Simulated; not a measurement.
# BeS: a trial structure relaxed, part 4 of 4

Where does this trial cell of BeS go when cell and atoms are let free?

DFT PBE, scalar-relativistic, plane waves, PAW. Earlier steps stand in the parts before.

## 5. Variant: scf.algorithm direct_min

input.yaml reads:

```yaml
crystal:
  lattice:
    - [6.4350119472, 0.0, 0.0]
    - [0.0, 6.4350119472, 0.0]
    - [0.0, 0.0, 5.8144142023]
  atoms:
    - { symbol: Be, position: [0.8052605524, 0.4511906366, 0.337457923] }
    - { symbol: Be, position: [0.1947394476, 0.5488093634, 0.337457923] }
    - { symbol: Be, position: [0.3052605524, 0.0488093634, 0.162542077] }
    - { symbol: Be, position: [0.6947394476, 0.9511906366, 0.162542077] }
    - { symbol: Be, position: [0.9511906366, 0.3052605524, 0.837457923] }
    - { symbol: Be, position: [0.5488093634, 0.8052605524, 0.662542077] }
    - { symbol: Be, position: [0.4511906366, 0.1947394476, 0.662542077] }
    - { symbol: Be, position: [0.0488093634, 0.6947394476, 0.837457923] }
    - { symbol: S, position: [0.4345752102, 0.777136503, 0.3167790096] }
    - { symbol: S, position: [0.0654247898, 0.277136503, 0.1832209904] }
    - { symbol: S, position: [0.9345752102, 0.722863497, 0.1832209904] }
    - { symbol: S, position: [0.5654247898, 0.222863497, 0.3167790096] }
    - { symbol: S, position: [0.277136503, 0.9345752102, 0.8167790096] }
    - { symbol: S, position: [0.722863497, 0.0654247898, 0.8167790096] }
    - { symbol: S, position: [0.777136503, 0.5654247898, 0.6832209904] }
    - { symbol: S, position: [0.222863497, 0.4345752102, 0.6832209904] }
basis:
  ecutwfc: 420
kpoints:
  mp_grid: { grid: [4, 4, 6] }
hamiltonian:
  xc: pbe
scf:
  occupations: { method: gaussian, width: 0.02 }
  algorithm: direct_min
output:
  forces: true
  eigenvalues: true
  stress: true
```

On the command line:

```bash
> dft run input.yaml --threads 1 --pin off --max-ram 2560MiB --backend cpu --events-out ev --progress --plain --runs-dir out
```

Standard output, shortened:

```text
Warning: RAYON_NUM_THREADS=1 ignored (pool sized by the plan → 1); use --threads N
[...]
Pseudopotentials: kind: paw
Pseudopotential: Be, paw, valence charge 2, recommended cutoff 420 eV (normal), Be.paw
Pseudopotential: S, paw, valence charge 6, recommended cutoff 420 eV (normal), S.paw
Functional definition: PBE
[...]
Crystal: 16 atoms, lattice volume = 240.771 Å³
[...]
  atom   5  Be    -0.00109228     0.00140642    -0.00055855
  atom   6  Be     0.00109228     0.00140642     0.00055855
  atom   7  Be    -0.00109228    -0.00140642     0.00055855
  atom   8  Be     0.00109228    -0.00140642    -0.00055855
[...]
--- Stress (GPa, compression-positive) ---
        0.005056       0.000000       0.000000
        0.000000       0.005056      -0.000000
        0.000000      -0.000000       0.003806
  P = ⅓ Tr σ = 0.0046 GPa (0.046 kbar)
--- Band table (eV; the first three rows and the last of 24) ---
[...]
```

Run time: 72 s. Hardware: 1 thread of Arm Neoverse V1, shared host; peak memory 0.72 GiB.

| run | ending | energy change | pressure (GPa) | gap (eV) | force (eV/Å) | cycles | time |
| --- | --- | --- | --- | --- | --- | --- | --- |
| step 4 | converged | 0 | 0.0 | 2.29 | 0.00 | - | 1.8 min |
| variant | converged | 0.0 meV/atom | 0.0 | 2.29 | 0.00 | 5 | 72 s |

The changed solver doesn't alter the result here (within 0.5 meV/atom).

## 6. Summary of results

This closing draws on all 4 parts. Changes of volume or cell count from the first structure of part 1.

```
                              quantity                                                                      value
symmetry at the end (tolerance 0.02 Å)                                              space group P-42_1c (No. 114)
                     conventional cell  a = 6.435 Å, b = 6.435 Å, c = 5.814 Å, α = 90.00°, β = 90.00°, γ = 90.00°
                                volume                                                              15.05 Å³/atom
              energy over the elements                                                              -0.67 eV/atom
                       gap on the mesh                                                                    2.29 eV
```

In words: The space group P-42_1c (No. 114) is kept, and the volume per atom grows by 35.8 % from the first guess. A negative formation energy is needed for stability but isn't enough; other structures and compounds were not set against it here. No finished test with a distortion of lower symmetry is shown, so the end may be a saddle point.
